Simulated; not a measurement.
# GaH₅O₃S: one molecule under many settings, part 2 of 2

Gaussian basis; the settings change from run to run.

## Step 7: PBE/def2-TZVP

Options: atoms shaken by 0.08 Å, D3(BJ) with three-body dispersion.

Input file in.yaml:

```yaml
crystal:
  periodic: [false, false, false]
  atoms:
    - {symbol: O, position_ang: [-1.840414, 0.032277, 0.023662]}
    - {symbol: Ga, position_ang: [-0.184472, -0.557851, 0.086795]}
    - {symbol: O, position_ang: [0.834639, -0.621377, 1.732003]}
    - {symbol: O, position_ang: [0.425985, -1.768462, -1.250387]}
    - {symbol: S, position_ang: [1.048448, 1.528678, -1.012009]}
    - {symbol: H, position_ang: [-2.147679, 0.068062, 0.985007]}
    - {symbol: H, position_ang: [1.341068, -1.237333, 1.582335]}
    - {symbol: H, position_ang: [-0.401462, -2.129589, -1.820448]}
    - {symbol: H, position_ang: [-0.119198, 2.179204, -1.055997]}
    - {symbol: H, position_ang: [1.179408, 1.947924, 0.299557]}
basis:
  gaussian: {orbitals: def2-TZVP}
hamiltonian: {xc: {name: PBE}, dispersion: d3bjatm}
output: {forces: true}
```

Run with:

```bash
$ dft run in.yaml --threads 4 --pin off --events-out ev --progress --plain --max-ram 10444MiB
```

The program printed (excerpt; [...] marks lines left out):

```text
Functional definition: PBE
  name "PBE"
  cite "Perdew, Burke & Ernzerhof, Phys. Rev. Lett. 77, 3865 (1996) doi:10.1103/PhysRevLett.77.3865"
  parent pbe
[...]
1302 factors; their error is unknown
[...]
mean field -69421.32095015 eV, -2551.1864894567 hartree, gradient 3.9e-5 eV, S^2 0.000000; 0 other end points of the search recorded, 0 dependent functions left out
[...]
reference -69421.32099146 eV, -2551.1864909749 hartree; 38, 38 occupied and 170, 170 virtual orbitals, 1302 factors
Total energy: -69421.51164536 eV, -2551.1934973762 hartree
Atom 0 at    -1.840414     0.032277     0.023662 Å, force    -1.624215     0.503894     1.750219 eV/Å
Atom 1 at    -0.184472    -0.557851     0.086795 Å, force     2.609535    -1.422923    -0.053493 eV/Å
Atom 2 at     0.834639    -0.621377     1.732003 Å, force    -9.798177    10.692884     0.806343 eV/Å
Atom 3 at     0.425985    -1.768462    -1.250387 Å, force    -2.824985    -0.406562    -0.844600 eV/Å
Atom 4 at     1.048448     1.528678    -1.012009 Å, force     0.237419     0.001609     0.989540 eV/Å
Atom 5 at    -2.147679     0.068062     0.985007 Å, force     0.209494     0.065201    -1.501019 eV/Å
Atom 6 at     1.341068    -1.237333     1.582335 Å, force     8.974754   -10.677039    -2.245328 eV/Å
Atom 7 at    -0.401462    -2.129589    -1.820448 Å, force     2.490890     1.226433     1.904210 eV/Å
Atom 8 at    -0.119198     2.179204    -1.055997 Å, force    -0.475102     0.198523    -0.236541 eV/Å
Atom 9 at     1.179408     1.947924     0.299557 Å, force     0.200386    -0.182019    -0.569332 eV/Å
Dipole moment:    -0.120522     0.514285    -0.092626 e Å
```

It took 2.2 s on 4 threads of Arm Neoverse V2, shared host; peak memory 0.28 GiB.

Largest force 14.526 eV/Å, dipole 2.58 D.

## Step 8: B97/6-31G*

Set apart from the defaults: density fitting with cc-pVTZ-jkfit, a point charge of 2.00 e beside it, the search for lower states set to full.

Input file in.yaml:

```yaml
crystal:
  periodic: [false, false, false]
  atoms:
    - {symbol: O, position_ang: [-1.774228, 0.121249, 0.058773]}
    - {symbol: Ga, position_ang: [-0.111656, -0.573890, 0.083789]}
    - {symbol: O, position_ang: [0.777936, -0.554859, 1.646326]}
    - {symbol: O, position_ang: [0.335460, -1.789851, -1.154303]}
    - {symbol: S, position_ang: [1.021063, 1.569335, -0.874414]}
    - {symbol: H, position_ang: [-2.121934, 0.264677, 0.941283]}
    - {symbol: H, position_ang: [1.400698, -1.280231, 1.725118]}
    - {symbol: H, position_ang: [-0.396876, -2.008672, -1.733870]}
    - {symbol: H, position_ang: [-0.183938, 2.137204, -1.059907]}
    - {symbol: H, position_ang: [1.136672, 2.063836, 0.370205]}
basis:
  gaussian: {orbitals: "6-31G*", fitting: {mean_field: cc-pVTZ-jkfit}, point_charges: [{charge: 2.00, position_ang: [6.209, -0.608, -0.875]}]}
hamiltonian: {xc: {name: B97}}
scf: {lower_state_search: full}
output: {forces: true}
```

Launched as before.

The program printed (excerpt; [...] marks lines left out):

```text
Functional definition: B97
  name "B97"
  cite "Becke, J. Chem. Phys. 107, 8554 (1997) doi:10.1063/1.475007"
[...]
      + integral(e_c_pw_opposite_spin*poly(b97_u_opposite, cos0, cos1, cos2))
715 factors; integrals over basis functions are off by at most 1.4e-1 eV
[...]
mean field -69423.82972896 eV, -2551.2786853772 hartree, gradient 3.6e-5 eV, S^2 0.000000; 0 other end points of the search recorded, 0 dependent functions left out
[...]
reference -69423.82976602 eV, -2551.2786867394 hartree; 38, 38 occupied and 71, 71 virtual orbitals, 715 factors
Total energy: -69423.82976602 eV, -2551.2786867394 hartree
Atom 0 at    -1.774228     0.121249     0.058773 Å, force     0.262786     0.072622    -0.549888 eV/Å
Atom 1 at    -0.111656    -0.573890     0.083789 Å, force    -0.934064    -0.166304     0.092777 eV/Å
Atom 2 at     0.777936    -0.554859     1.646326 Å, force     0.417555     0.484238     0.199907 eV/Å
Atom 3 at     0.335460    -1.789851    -1.154303 Å, force     0.909535    -0.120080    -0.013637 eV/Å
Atom 4 at     1.021063     1.569335    -0.874414 Å, force     0.192486     0.211936    -0.049074 eV/Å
Atom 5 at    -2.121934     0.264677     0.941283 Å, force    -0.192335     0.011519     0.468113 eV/Å
Atom 6 at     1.400698    -1.280231     1.725118 Å, force     0.025635    -0.494111     0.108900 eV/Å
Atom 7 at    -0.396876    -2.008672    -1.733870 Å, force    -0.437438    -0.093917    -0.199846 eV/Å
Atom 8 at    -0.183938     2.137204    -1.059907 Å, force    -0.155248     0.053380    -0.191817 eV/Å
Atom 9 at     1.136672     2.063836     0.370205 Å, force     0.016140     0.085871     0.174466 eV/Å
Dipole moment:    -0.331020     0.520198     0.047253 e Å
```

It took 3.1 s on 4 threads of Arm Neoverse V2, shared host; peak memory 0.3 GiB.

Largest force 0.953 eV/Å, dipole 2.97 D.

## Step 9: B3LYP/def2-mTZVP

This run has a grid of angular degree 11, D3(BJ) dispersion.

in.yaml, as its differences from that of step 8:

```diff
@@ -14,5 +14,3 @@
 basis:
-  gaussian: {orbitals: "6-31G*", fitting: {mean_field: cc-pVTZ-jkfit}, point_charges: [{charge: 2.00, position_ang: [6.209, -0.608, -0.875]}]}
-hamiltonian: {xc: {name: B97}}
-scf: {lower_state_search: full}
-output: {forces: true}
+  gaussian: {orbitals: def2-mTZVP, final_grid: {core_spheres: 5, valence_spheres: 4, degree: 11}}
+hamiltonian: {xc: {name: B3LYP}, dispersion: d3bj}
```

Same command.

The program printed (excerpt; [...] marks lines left out):

```text
Functional definition: B3LYP
  name "B3LYP"
  cite "Stephens, Devlin, Chabalowski & Frisch, J. Phys. Chem. 98, 11623 (1994) doi:10.1021/j100096a001"
  cite "Becke, Phys. Rev. A 38, 3098 (1988) doi:10.1103/PhysRevA.38.3098"
  cite "Lee, Yang & Parr, Phys. Rev. B 37, 785 (1988) doi:10.1103/PhysRevB.37.785"
  cite "Vosko, Wilk & Nusair, Can. J. Phys. 58, 1200 (1980) doi:10.1139/p80-159"
[...]
1314 factors; their error is unknown
[...]
mean field -69442.94883160 eV, -2551.9812994400 hartree, gradient 6.8e-5 eV, S^2 0.000000; 0 other end points of the search recorded, 0 dependent functions left out
reference -69442.94906333 eV, -2551.9813079559 hartree; 38, 38 occupied and 107, 107 virtual orbitals, 1314 factors
Total energy: -69443.30651654 eV, -2551.9944441192 hartree
```

Run time: 1.1 s. Hardware: 4 threads of Arm Neoverse V2, shared host; peak memory 0.32 GiB.

## Step 10: wB97X/aug-cc-pVTZ

Set apart from the defaults: multiplicity 3, atoms shaken by 0.08 Å, a point charge of -1.00 e beside it, the search for lower states set to light.

Input file in.yaml:

```yaml
crystal:
  periodic: [false, false, false]
  atoms:
    - {symbol: O, position_ang: [-1.638666, 0.113562, 0.026783]}
    - {symbol: Ga, position_ang: [-0.034870, -0.605445, 0.032423]}
    - {symbol: O, position_ang: [0.911180, -0.528920, 1.570903]}
    - {symbol: O, position_ang: [0.239718, -1.787234, -1.147391]}
    - {symbol: S, position_ang: [1.095933, 1.626915, -0.861256]}
    - {symbol: H, position_ang: [-1.915115, 0.228575, 0.784421]}
    - {symbol: H, position_ang: [1.493043, -1.311689, 1.820895]}
    - {symbol: H, position_ang: [-0.392931, -2.056104, -1.727564]}
    - {symbol: H, position_ang: [-0.173570, 2.205444, -1.031987]}
    - {symbol: H, position_ang: [1.131546, 2.056517, 0.326603]}
basis:
  gaussian: {orbitals: aug-cc-pVTZ, point_charges: [{charge: -1.00, position_ang: [5.946, -0.692, -0.472]}]}
magnetization: {spin_polarized: true, initial_magnetization: 2}
hamiltonian: {xc: {name: wB97X}}
scf: {lower_state_search: light}
```

Same command.

The program printed (excerpt; [...] marks lines left out):

```text
Functional definition: wB97X
  name "wB97X"
  cite "Chai & Head-Gordon, J. Chem. Phys. 128, 084106 (2008) doi:10.1063/1.2834918"
  cite "Becke, J. Chem. Phys. 107, 8554 (1997) doi:10.1063/1.475007"
[...]
  # The coefficients of nought are those of the uniform gas.
[...]
      + exact_x_lr(omega)
[...]
      + integral(e_c_pw_opposite_spin*poly(b97_u_opposite, 1, cos1, cos2, cos3, cos4))
1790 factors; their error is unknown
522 factors; integrals over basis functions are off by at most 2.5e-5 eV
[...]
mean field -69435.33783687 eV, -2551.7016005427 hartree, gradient 2.6e-5 eV, S^2 2.009960; 4 other end points of the search recorded, 0 dependent functions left out
reference -69435.33780968 eV, -2551.7015995434 hartree; 39, 37 occupied and 323, 325 virtual orbitals, 1790 factors
Total energy: -69435.33780968 eV, -2551.7015995434 hartree
```

Wall time 1.7 min (4 threads of Arm Neoverse V2, shared host); peak memory 3.5 GiB.

⟨S²⟩ 2.010.

## Step 11: The runs in one table

```
              level  charge  multiplicity               geometry  functions  energy (eV)     time
r2SCANh/aug-cc-pVDZ       0             1                relaxed        177   -69434.352    7.5 s
 r2SCAN0/def2-TZVPD       0             1                relaxed        265   -69436.364    9.5 s
      HSE06/cc-pVDZ       0             1                relaxed        112   -69859.451    2.4 s
   wB97/aug-pcseg-2       0             1                relaxed        362   -69446.555     19 s
   HSE06/def2-TZVPP       1             2   shaken, point charge        253   -69407.092     55 s
      PBE/def2-TZVP       0             1                 shaken        208   -69421.512    2.2 s
         B97/6-31G*       0             1  relaxed, point charge        109   -69423.830    3.1 s
   B3LYP/def2-mTZVP       0             1                relaxed        145   -69443.307    1.1 s
  wB97X/aug-cc-pVTZ       0             3   shaken, point charge        362   -69435.338  1.7 min
```

## Step 12: Outcome

The summary covers parts 1 to 2.

| quantity | value |
| --- | --- |
| runs | 9 |
| quickest | B3LYP/def2-mTZVP, 1.1 s |
| slowest | wB97X/aug-cc-pVTZ, 1.7 min |
| spread of total energies, same state and geometry | 425.1 eV |
| dipole, same state and geometry | 2.29 to 2.34 D |

Run time spans a factor of 95, from B3LYP/def2-mTZVP to wB97X/aug-cc-pVTZ. The jobs differ in tasks and options as well as level. Total energies at one charge and spin differ by 425 eV between levels, so only differences within one level mean anything. Some of these runs are scalar-relativistic and others not, which shifts the totals of all-electron atoms past neon by several eV an atom and more; core potentials, where a basis has them, take the core out of the total altogether. At the PBE0-D4/def2-TZVP geometry and in the same state, the sound runs without point charges leave forces up to 0.42 eV/Å (r2SCANh/aug-cc-pVDZ), against 14.5 eV/Å where the atoms were moved. At that geometry and state the dipole changes by 2 % between the lowest and highest value.
